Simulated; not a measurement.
# InH− (doublet): one geometry, many settings at distance In1–H2 = 3.085 Å

Aim: run InH− (doublet) at one geometry under a spread of methods and options, and see what each costs and gives.

Computed with an electronic-structure code, Gaussian basis. Level: the settings change from run to run.

18 further runs of the same task are left out: 1 for a known fault of the program, 12 that didn't finish, 5 set aside as unsound or not needed.

## (1) The system

The geometry derives from a PBE0/def2-TZVPD stationary point (not a proven minimum). One bond is set to the value named and the two fragments are kept rigid. No spin-orbit coupling is included. Elements past krypton take def2 core potentials.

2 atoms, charge -1, spin multiplicity 2.

Atoms are counted from 1 here; the program's logs count them from 0.

No contacts short enough for the rule that draws bonds.

## (2) NEVPT2(1,6)/def2-SVPD

File in.yaml:

```yaml
crystal:
  periodic: [false, false, false]
  atoms:
    - {symbol: In, position_ang: [0.000000, 0.000000, 0.000000]}
    - {symbol: H, position_ang: [0.000000, 0.000000, 3.085000]}
basis:
  gaussian: {orbitals: def2-SVPD}
total_charge: -1
magnetization: {spin_polarized: false, initial_magnetization: 1}
correlation: {method: sc_nevpt2, electrons: outside_noble_gas, active_space: {window: {electrons: 1, orbitals: 6}, states: [{multiplicity: 2, weights: [1, 1, 1, 1]}]}}
accuracy: high
```

On the command line:

```bash
$ dft run in.yaml --threads 1 --pin off --events-out ev --progress --plain --max-ram 2393MiB
```

Log:

```text
Functional definition: HF
  name "HF"
  cite "Fock, Z. Phys. 61, 126 (1930) doi:10.1007/BF01340294"
  parent pbe
  exchange = exact_x
  correlation = 0
905 factors; integrals over basis functions are off by at most 2.4e-9 eV
mean field evaluation 1: about -5161.6431 eV, gradient 9.7e0 eV
mean field evaluation 2: about -5161.6450 eV, gradient 9.7e0 eV
mean field evaluation 4: about -5162.4699 eV, gradient 7.8e-1 eV
mean field evaluation 8: about -5162.4772 eV, gradient 1.7e-3 eV
mean field evaluation 16: about -5153.4339 eV, gradient 8.7e0 eV
mean field evaluation 32: about -5159.8969 eV, gradient 6.7e0 eV
mean field evaluation 64: about -5162.4759 eV, gradient 2.8e-1 eV
mean field evaluation 96: about -5161.5583 eV, gradient 3.0e-5 eV
mean field -5162.47716463 eV, -189.7175365473 hartree, gradient 1.5e-8 eV, S^2 0.750000; 10 other end points of the search recorded, 0 dependent functions left out
reference -5162.47716463 eV, -189.7175365473 hartree; 12, 11 occupied and 28, 29 virtual orbitals, 905 factors
state -5162.45744420 eV, -189.7168118351 hartree
state -5162.45744420 eV, -189.7168118351 hartree
state -5161.53493496 eV, -189.6829102457 hartree
state -5160.31927780 eV, -189.6382356690 hartree
state -5162.45744420 eV, -189.7168118351 hartree; corrected -5164.09728560 eV, -189.7770748950 hartree
state -5162.45744420 eV, -189.7168118351 hartree; corrected -5164.09728560 eV, -189.7770748950 hartree
state -5161.53493496 eV, -189.6829102457 hartree; corrected -5163.14409795 eV, -189.7420458947 hartree
state -5160.31927780 eV, -189.6382356690 hartree; corrected -5161.90018089 eV, -189.6963327863 hartree
WARN: 2 active orbitals are nearly empty or full. The corrections depend on them more than the energy does, and are more stable in an active space without them
Total energy: -5163.30971251 eV, -189.7481321178 hartree
```

Wall time 2.4 s (1 thread of Arm Neoverse V2, shared host).

From the report: 1 determinant; active occupations (of the averaged states) 0.25, 0.25, 0.25, 0.25, 0.00, 0.00. The report marks this result as in doubt.

## (3) MP2 on UHF/def2-TZVP

File in.yaml:

```yaml
crystal:
  periodic: [false, false, false]
  atoms:
    - {symbol: In, position_ang: [0.000000, 0.000000, 0.000000]}
    - {symbol: H, position_ang: [0.000000, 0.000000, 3.085000]}
basis:
  gaussian: {orbitals: def2-TZVP}
total_charge: -1
magnetization: {spin_polarized: true, initial_magnetization: 1}
correlation: {method: mp2, electrons: outside_noble_gas}
```

Launched as before.

Log (excerpt; [...] marks lines left out):

```text
Functional definition: HF
  name "HF"
  cite "Fock, Z. Phys. 61, 126 (1930) doi:10.1007/BF01340294"
  parent pbe
[...]
539 factors; integrals over basis functions are off by at most 3.8e-4 eV
[...]
mean field -5162.78561296 eV, -189.7288718145 hartree, gradient 8.3e-6 eV, S^2 1.110214; 17 other end points of the search recorded, 0 dependent functions left out
9 core orbitals not correlated: weight in the atoms' cores, before any rotation towards them, 1.000 or more for the frozen orbitals, at most 0.000 for the correlated occupied ones
reference -5162.78561296 eV, -189.7288718145 hartree; 3, 2 occupied and 44, 45 virtual orbitals, 539 factors
second order -1.36039082 eV of doubles, -0.00000000 eV of singles
Total energy: -5164.14600378 eV, -189.7788652549 hartree
```

It took 4.6 s on 1 thread of Arm Neoverse V2, shared host.

From the report: ⟨S²⟩ of the determinant 1.110 (pure doublet: 0.75).

## (4) HF/def2-TZVP

Changes to in.yaml since step 3:

```diff
@@ -9,2 +9,4 @@
 magnetization: {spin_polarized: true, initial_magnetization: 1}
-correlation: {method: mp2, electrons: outside_noble_gas}
+hamiltonian: {xc: hf}
+scf: {lower_state_search: light}
+output: {forces: true, orbitals: {seedname: orbitals}}
```

Same command.

Log (excerpt; [...] marks lines left out):

```text
Functional definition: HF
  name "HF"
  cite "Fock, Z. Phys. 61, 126 (1930) doi:10.1007/BF01340294"
  parent pbe
[...]
539 factors; integrals over basis functions are off by at most 3.8e-4 eV
[...]
mean field -5162.78561296 eV, -189.7288718145 hartree, gradient 2.2e-5 eV, S^2 1.110214; 4 other end points of the search recorded, 0 dependent functions left out
[...]
reference -5162.78561296 eV, -189.7288718145 hartree; 12, 11 occupied and 44, 45 virtual orbitals, 539 factors
Total energy: -5162.78561296 eV, -189.7288718145 hartree
Atom 0 at     0.000000     0.000000     0.000000 Å, force     0.000000     0.000000     0.692508 eV/Å
Atom 1 at     0.000000     0.000000     3.085000 Å, force    -0.000000     0.000000    -0.692508 eV/Å
Dipole moment:    -0.000000     0.000000    -1.116980 e Å
```

Wall time 1.6 s (1 thread of Arm Neoverse V2, shared host).

From the report: ⟨S²⟩ of the determinant 1.110 (pure doublet: 0.75).

## (5) BCCD(T) on ROHF/def2-SVP

File in.yaml:

```yaml
crystal:
  periodic: [false, false, false]
  atoms:
    - {symbol: In, position_ang: [0.000000, 0.000000, 0.000000]}
    - {symbol: H, position_ang: [0.000000, 0.000000, 3.085000]}
basis:
  gaussian: {orbitals: def2-SVP}
total_charge: -1
magnetization: {spin_polarized: false, initial_magnetization: 1}
correlation: {method: bccd_t, electrons: valence, diis_vectors: 2}
scf: {lower_state_search: light}
```

Same command.

Log (excerpt; [...] marks lines left out):

```text
Functional definition: HF
  name "HF"
  cite "Fock, Z. Phys. 61, 126 (1930) doi:10.1007/BF01340294"
  parent pbe
[...]
390 factors; integrals over basis functions are off by at most 4.0e-4 eV
[...]
mean field -5162.30393828 eV, -189.7111705964 hartree, gradient 1.3e-6 eV, S^2 0.750000; 7 other end points of the search recorded, 0 dependent functions left out
[...]
determinant -5162.30393828 eV, -189.7111705964 hartree, with singles and doubles -5165.01628443 eV, -189.8108474789 hartree
determinant -5160.96990306 eV, -189.6621457065 hartree, with singles and doubles -5163.61510182 eV, -189.7593549679 hartree
determinant -5160.72864805 eV, -189.6532797484 hartree, with singles and doubles -5163.05690080 eV, -189.7388414588 hartree
4 core orbitals not correlated: weight in the atoms' cores, before any rotation towards them, 1.000 or more for the frozen orbitals, at most 0.000 for the correlated occupied ones
reference -5162.30393828 eV, -189.7111705964 hartree; 8, 7 occupied and 19, 20 virtual orbitals, 390 factors
second order -2.01838611 eV of doubles, -0.03967431 eV of singles
cycle   1  -2.71086119 eV  change    1.5e-3 eV  update   2.3e-2
[...]
cycle  16  -2.70439616 eV  change    1.7e-6 eV  update   1.1e-5
perturbative correction -0.10533301 eV, -0.0038709169 hartree
Total energy: -5165.11366745 eV, -189.8144262389 hartree
```

It took 2 s on 1 thread of Arm Neoverse V2, shared host.

From the report: correlation -2.8097 eV; largest double amplitude 0.19.

## (6) CCSDT(Q) on ROHF/def2-mTZVP

File in.yaml:

```yaml
crystal:
  periodic: [false, false, false]
  atoms:
    - {symbol: In, position_ang: [0.000000, 0.000000, 0.000000]}
    - {symbol: H, position_ang: [0.000000, 0.000000, 3.085000]}
basis:
  gaussian: {orbitals: def2-mTZVP}
total_charge: -1
magnetization: {spin_polarized: false, initial_magnetization: 1}
correlation: {method: ccsdt_q, electrons: outside_noble_gas}
```

Same command.

Log (excerpt; [...] marks lines left out):

```text
Functional definition: HF
  name "HF"
  cite "Fock, Z. Phys. 61, 126 (1930) doi:10.1007/BF01340294"
  parent pbe
[...]
796 factors; integrals over basis functions are off by at most 1.1e-7 eV
[...]
mean field -5162.63979617 eV, -189.7235131462 hartree, gradient 2.4e-6 eV, S^2 0.750000; 12 other end points of the search recorded, 0 dependent functions left out
[...]
determinant -5162.63979617 eV, -189.7235131462 hartree, with singles and doubles -5164.62545601 eV, -189.7964847996 hartree
determinant -5161.41623926 eV, -189.6785482591 hartree, with singles and doubles -5163.37106069 eV, -189.7503866218 hartree
determinant -5161.16923046 eV, -189.6694708532 hartree, with singles and doubles -5162.90383025 eV, -189.7332162197 hartree
determinant -5154.30786312 eV, -189.4173202544 hartree, with no singles and doubles
determinant -5162.63979617 eV, -189.7235131462 hartree, with singles and doubles -5164.61076190 eV, -189.7959448010 hartree
determinant -5161.41623926 eV, -189.6785482591 hartree, with singles and doubles -5163.35731364 eV, -189.7498814271 hartree
determinant -5161.16923046 eV, -189.6694708532 hartree, with singles and doubles -5162.89830915 eV, -189.7330133232 hartree
9 core orbitals not correlated: weight in the atoms' cores, before any rotation towards them, 1.000 or more for the frozen orbitals, at most 0.000 for the correlated occupied ones
reference -5162.63979617 eV, -189.7235131462 hartree; 3, 2 occupied and 27, 28 virtual orbitals, 796 factors
second order -1.27491259 eV of doubles, -0.03786972 eV of singles
cycle   1  -1.66573229 eV  change   -3.5e-1 eV  update   9.2e-2
[...]
cycle  22  -2.06659906 eV  change    1.7e-7 eV  update   1.7e-7
perturbative correction -0.00224280 eV, -0.0000824212 hartree
Total energy: -5164.70863802 eV, -189.7995416819 hartree
```

Run time: 6 s. Hardware: 1 thread of Arm Neoverse V2, shared host.

From the report: correlation -2.0688 eV; T1 0.063; largest double amplitude 0.18.

## (7) BCCD(T) on ROHF/def2-SVP

File in.yaml:

```yaml
crystal:
  periodic: [false, false, false]
  atoms:
    - {symbol: In, position_ang: [0.000000, 0.000000, 0.000000]}
    - {symbol: H, position_ang: [0.000000, 0.000000, 3.085000]}
basis:
  gaussian: {orbitals: def2-SVP}
total_charge: -1
magnetization: {spin_polarized: false, initial_magnetization: 1}
correlation: {method: bccd_t, electrons: valence}
accuracy: high
output: {forces: true}
```

The command is unchanged.

Log (excerpt; [...] marks lines left out):

```text
Functional definition: HF
  name "HF"
  cite "Fock, Z. Phys. 61, 126 (1930) doi:10.1007/BF01340294"
  parent pbe
[...]
680 factors; integrals over basis functions are off by at most 2.7e-9 eV
[...]
mean field -5162.30397298 eV, -189.7111718718 hartree, gradient 1.6e-8 eV, S^2 0.750000; 7 other end points of the search recorded, 0 dependent functions left out
[...]
determinant -5162.30397298 eV, -189.7111718718 hartree, with singles and doubles -5165.01631160 eV, -189.8108484776 hartree
determinant -5160.96996328 eV, -189.6621479195 hartree, with singles and doubles -5163.61515152 eV, -189.7593567944 hartree
determinant -5160.72869138 eV, -189.6532813408 hartree, with singles and doubles -5163.05695065 eV, -189.7388432906 hartree
4 core orbitals not correlated: weight in the atoms' cores, before any rotation towards them, 1.000 or more for the frozen orbitals, at most 0.000 for the correlated occupied ones
reference -5162.30397298 eV, -189.7111718718 hartree; 8, 7 occupied and 19, 20 virtual orbitals, 680 factors
second order -2.01839863 eV of doubles, -0.03967318 eV of singles
cycle   1  -2.71085309 eV  change    1.5e-3 eV  update   2.3e-2
[...]
cycle  30  -2.70439740 eV  change   6.7e-10 eV  update  2.6e-10
perturbative correction -0.10533707 eV, -0.0038710658 hartree
[...]
Total energy: -5165.11370745 eV, -189.8144277089 hartree
Atom 0 at     0.000000     0.000000     0.000000 Å, force    -0.000000     0.000000     0.970303 eV/Å
Atom 1 at     0.000000     0.000000     3.085000 Å, force     0.000000    -0.000000    -0.970303 eV/Å
Dipole moment:    -0.000000    -0.000000    -1.116149 e Å
```

It took 6 s on 1 thread of Arm Neoverse V2, shared host.

From the report: correlation -2.8097 eV; largest double amplitude 0.19.

## (8) The runs in one table

 † marks a result that the program doubts.

```csv
level,correlated,functions,energy (eV),time
"NEVPT2(1,6)/def2-SVPD (mean of several states) †",outside noble gas,40,-5163.3097,2.4 s
MP2 on UHF/def2-TZVP,outside noble gas,56,-5164.1460,4.6 s
HF/def2-TZVP,,56,-5162.7856,1.6 s
BCCD(T) on ROHF/def2-SVP,valence,31,-5165.1137,2 s
CCSDT(Q) on ROHF/def2-mTZVP,outside noble gas,39,-5164.7086,6 s
BCCD(T) on ROHF/def2-SVP,valence,31,-5165.1137,6 s
```

## (9) Summary of results

| quantity | value |
| --- | --- |
| runs | 6 |
| quickest | HF/def2-TZVP, 1.6 s |
| slowest | CCSDT(Q) on ROHF/def2-mTZVP, 6 s |

Total energies in different bases, with other cores or another treatment of relativity can't be set against each other. CCSDT(Q) on ROHF/def2-mTZVP took 4 times as long as HF/def2-TZVP; the jobs differ in more than the method.
